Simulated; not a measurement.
**BrCl2FZr: reading failed and doubtful runs**

Aim: try 4 inputs for BrCl2FZr as typed, read how each ends, and find what has to change.

Program: an electronic-structure code, Gaussian basis. Level of theory: the settings change from run to run. These are calculated values, not measurements.

### 1 The molecule

The structure was relaxed beforehand with PBE0-D4 in a triple-zeta def2 set. Zr takes a core potential in def2 sets; no spin-orbit term is included.

SMILES `[F][Zr]([Cl])([Cl])[Br]`, 5 atoms, charge 0, spin multiplicity 1.

Atoms are counted from 1 here; the program's logs count them from 0.

Bond lengths: F1–Zr2 1.876 Å, Zr2–Cl3 2.321 Å, Zr2–Cl4 2.321 Å, Zr2–Br5 2.479 Å. Angles: F1–Zr2–Cl3 109.1°, F1–Zr2–Cl4 109.1°, F1–Zr2–Br5 109.2°, Cl3–Zr2–Cl4 109.7°, Cl3–Zr2–Br5 109.9°, Cl4–Zr2–Br5 109.9°.

### 2 Try 1

Input file in.yaml:

```yaml
crystal:
  periodic: [false, false, false]
  atoms:
    - {symbol: F, position_ang: [-0.395573, -0.257713, 1.868039]}
    - {symbol: Zr, position_ang: [0.049800, -0.109125, 0.172251]}
    - {symbol: Cl, position_ang: [1.986390, -1.086819, -0.507487]}
    - {symbol: Cl, position_ang: [-1.689639, -0.943511, -1.198439]}
    - {symbol: Br, position_ang: [0.204459, 2.300415, -0.215973]}
basis:
  gaussian: {orbitals: def2-mTZVP, fitting: {mean_field: cc-pVTZ-jkfit}}
total_charge: 1
magnetization: {spin_polarized: false, initial_magnetization: 1}
hamiltonian: {xc: {name: revPBE}}
accuracy: high
output: {forces: true}
```

Launch:

```console
> dft run in.yaml --threads 4 --pin off --events-out ev --progress --plain --max-ram 10444MiB
```

What it wrote:

```text
Functional definition: revPBE
  name "revPBE"
  cite "Zhang & Yang, Phys. Rev. Lett. 80, 890 (1998) doi:10.1103/PhysRevLett.80.890"
  cite "Perdew, Burke & Ernzerhof, Phys. Rev. Lett. 77, 3865 (1996) doi:10.1103/PhysRevLett.77.3865"
  parameter kappa = 1.245
  parameter beta = 0.06672455060314922
  exchange = pbe_x(kappa = kappa, mu = beta*pi^2/3)
  correlation = pbe_c(beta = beta)
Error: <dir> the basis set cc-pVTZ-JKFIT has no functions for Zr
```

Wall time 0.05 s (4 threads of INTEL XEON PLATINUM 8581C at 2.10GHz, shared host).

**Diagnosis.** Refused before any calculation. The fitting set named has no entry for an element of this molecule. Cure: leave the fitting key out, or name a set that covers all elements and suits the basis. The input also asks for charge 1 and multiplicity 2, not those of the species named; set them back first. Its coordinates are also moved off the relaxed structure.

### 3 Try 2

Input file in.yaml:

```yaml
crystal:
  periodic: [false, false, false]
  atoms:
    - {symbol: F, position_ang: [-0.960845, -1.020218, 5.206541]}
    - {symbol: Zr, position_ang: [-0.020658, -0.158811, 0.206878]}
    - {symbol: Cl, position_ang: [5.397009, -3.107506, -1.433870]}
    - {symbol: Cl, position_ang: [-4.862563, -2.466431, -3.252720]}
    - {symbol: Br, position_ang: [0.584283, 6.550294, -0.840679]}
basis:
  gaussian: {orbitals: def2-mTZVP}
hamiltonian: {xc: {name: HF}}
correlation: {method: rpa}
```

The command is unchanged.

What it wrote:

```text
Functional definition: HF
  name "HF"
  cite "Fock, Z. Phys. 61, 126 (1930) doi:10.1007/BF01340294"
  parent pbe
  exchange = exact_x
  correlation = 0
1224 factors; integrals over basis functions are off by at most 2.5e-4 eV
mean field evaluation 1: about -98929.9833 eV, gradient 5.7e1 eV
mean field evaluation 2: about -98929.9833 eV, gradient 5.7e1 eV
mean field evaluation 4: about -97793.6912 eV, gradient 3.7e2 eV
mean field evaluation 8: about -98956.3506 eV, gradient 7.3e0 eV
mean field evaluation 16: about -98960.5446 eV, gradient 3.8e0 eV
mean field evaluation 32: about -98960.5870 eV, gradient 4.9e0 eV
mean field evaluation 64: about -98960.6425 eV, gradient 3.9e0 eV
mean field evaluation 96: about -98960.7357 eV, gradient 1.8e-4 eV
mean field evaluation 128: about -98944.2012 eV, gradient 3.6e1 eV
mean field evaluation 160: about -98960.7356 eV, gradient 1.4e-2 eV
mean field evaluation 192: about -98960.7357 eV, gradient 1.3e-2 eV
mean field evaluation 224: about -98960.7309 eV, gradient 9.8e-1 eV
mean field evaluation 256: about -98953.6321 eV, gradient 1.5e1 eV
mean field evaluation 288: about -98960.7350 eV, gradient 1.2e-2 eV
mean field evaluation 320: about -98960.7353 eV, gradient 4.7e-3 eV
mean field evaluation 352: about -98960.7357 eV, gradient 1.6e-3 eV
mean field evaluation 384: about -98960.7350 eV, gradient 2.9e-3 eV
mean field evaluation 416: about -98960.7245 eV, gradient 5.8e-1 eV
mean field evaluation 448: about -98960.6499 eV, gradient 4.0e0 eV
mean field evaluation 480: about -98960.7224 eV, gradient 1.5e-1 eV
mean field evaluation 512: about -98960.7357 eV, gradient 6.7e-4 eV
mean field evaluation 544: about -98960.7354 eV, gradient 6.6e-3 eV
mean field evaluation 576: about -98947.5295 eV, gradient 5.5e1 eV
mean field evaluation 608: about -98957.5243 eV, gradient 1.2e1 eV
mean field evaluation 640: about -98960.7332 eV, gradient 5.6e-2 eV
mean field evaluation 672: about -98960.7354 eV, gradient 9.7e-3 eV
mean field evaluation 704: about -98960.5819 eV, gradient 4.8e0 eV
mean field evaluation 736: about -98960.7357 eV, gradient 7.8e-4 eV
mean field evaluation 768: about -98960.6780 eV, gradient 1.6e0 eV
mean field evaluation 800: about -98960.7350 eV, gradient 2.2e-3 eV
mean field evaluation 832: about -98960.7352 eV, gradient 3.7e-2 eV
Error: SIGTERM received: run cancelled behind 834 evaluations of the mean field
```

It took 91 s on 4 threads of INTEL XEON PLATINUM 8581C at 2.10GHz, shared host.

**Diagnosis.** Time ran out. The geometry is stretched to more than twice its size. The shortest distance is 5.16 Å (F1–Zr2), against 1.88 Å in the relaxed molecule. Its coordinates are also moved off the relaxed structure. To mend it, use the relaxed coordinates.

### 4 Try 3

Input file in.yaml:

```yaml
crystal:
  periodic: [false, false, false]
  atoms:
    - {symbol: F, position_ang: [-0.336203, -0.346495, 1.887013]}
    - {symbol: Zr, position_ang: [0.032893, -0.120746, 0.086058]}
    - {symbol: Cl, position_ang: [1.913014, -1.147692, -0.529415]}
    - {symbol: Cl, position_ang: [-1.810645, -0.916389, -1.207744]}
    - {symbol: Br, position_ang: [0.228030, 2.336620, -0.383833]}
basis:
  gaussian: {orbitals: def2-TZVP}
magnetization: {spin_polarized: true, initial_magnetization: 0}
hamiltonian: {xc: {name: SPW92}}
kpoints: {mp_grid: {grid: [2, 2, 2]}}
```

Launched as before.

What it wrote:

```text
Error: invalid value for `basis.gaussian`: such a run doesn't read kpoints; remove what it names
```

It took 0.05 s on 4 threads of INTEL XEON PLATINUM 8581C at 2.10GHz, shared host.

Diagnosis: The program refused the input. The input holds a key that doesn't belong there. Its coordinates are also moved off the relaxed structure. 

### 5 Try 4

Input file in.yaml:

```yaml
crystal:
  periodic: [false, false, false]
  atoms:
    - {symbol: F, position_ang: [-0.349398, -0.370988, 1.893287]}
    - {symbol: Zr, position_ang: [-0.007512, -0.057750, 0.075228]}
    - {symbol: Cl, position_ang: [1.962549, -1.130002, -0.521407]}
    - {symbol: Cl, position_ang: [-1.768205, -0.896884, -1.182807]}
    - {symbol: Br, position_ang: [0.212467, 2.381925, -0.305701]}
basis:
  gaussian: {orbitals: x2c-TZVPPall, final_grid: {core_spheres: 1, valence_spheres: 1, degree: 5}}
hamiltonian: {xc: {name: PBE}}
output: {forces: true}
```

Launched as before.

What it wrote (excerpt; [...] marks lines left out):

```text
Functional definition: PBE
  name "PBE"
  cite "Perdew, Burke & Ernzerhof, Phys. Rev. Lett. 77, 3865 (1996) doi:10.1103/PhysRevLett.77.3865"
  parent pbe
[...]
1667 factors; their error is unknown
[...]
mean field -196685.96497275 eV, -7228.0758942133 hartree, gradient 1.9e-5 eV, S^2 0.000000; 0 other end points of the search recorded, 0 dependent functions left out
[...]
reference -196685.96508010 eV, -7228.0758981583 hartree; 59, 59 occupied and 183, 183 virtual orbitals, 1667 factors
Total energy: -196685.96508010 eV, -7228.0758981583 hartree
Relativity: scalar
Atom 0 at    -0.349398    -0.370988     1.893287 Å, force    -1.774088    -4.405868     8.454159 eV/Å
Atom 1 at    -0.007512    -0.057750     0.075228 Å, force     3.067176     5.344866   -15.417095 eV/Å
Atom 2 at     1.962549    -1.130002    -0.521407 Å, force    -2.422798     2.217120     3.235592 eV/Å
Atom 3 at    -1.768205    -0.896884    -1.182807 Å, force     1.416967     1.977189     3.916319 eV/Å
Atom 4 at     0.212467     2.381925    -0.305701 Å, force    -0.287257    -5.133307    -0.188974 eV/Å
Dipole moment:     0.007847     0.214324     0.031279 e Å
```

Wall time 4 s (4 threads of INTEL XEON PLATINUM 8581C at 2.10GHz, shared host); peak memory 0.76 GiB.

**Diagnosis.** The run converged, but a converged run isn't a right one. The integration grid is far too coarse. Its energy carries the error of the grid. To mend it, drop final_grid and take the default grid.

### 6 How the tries ended

| try | level | ended | cause | time |
| --- | --- | --- | --- | --- |
| 1 | revPBE/def2-mTZVP | refused | the fitting set named has no entry for an element of this molecule | 0.05 s |
| 2 | RPA/def2-mTZVP | timeout | the geometry is stretched to more than twice its size | 91 s |
| 3 | SPW92/def2-TZVP | refused | the input holds a key that doesn't belong there | 0.05 s |
| 4 | PBE/x2c-TZVPPall | converged | the integration grid is far too coarse | 4 s |

In words: 2 refused, 1 timeout, 1 converged. A refusal costs next to no computing time. The dangerous case is the input that converges on a wrong geometry, charge, spin, basis or grid: often only a look at the input shows it.

Hardware for the timed runs behind this: 4 threads of Intel Xeon Platinum 8581C. The machines were shared with other jobs. The program was a development build.
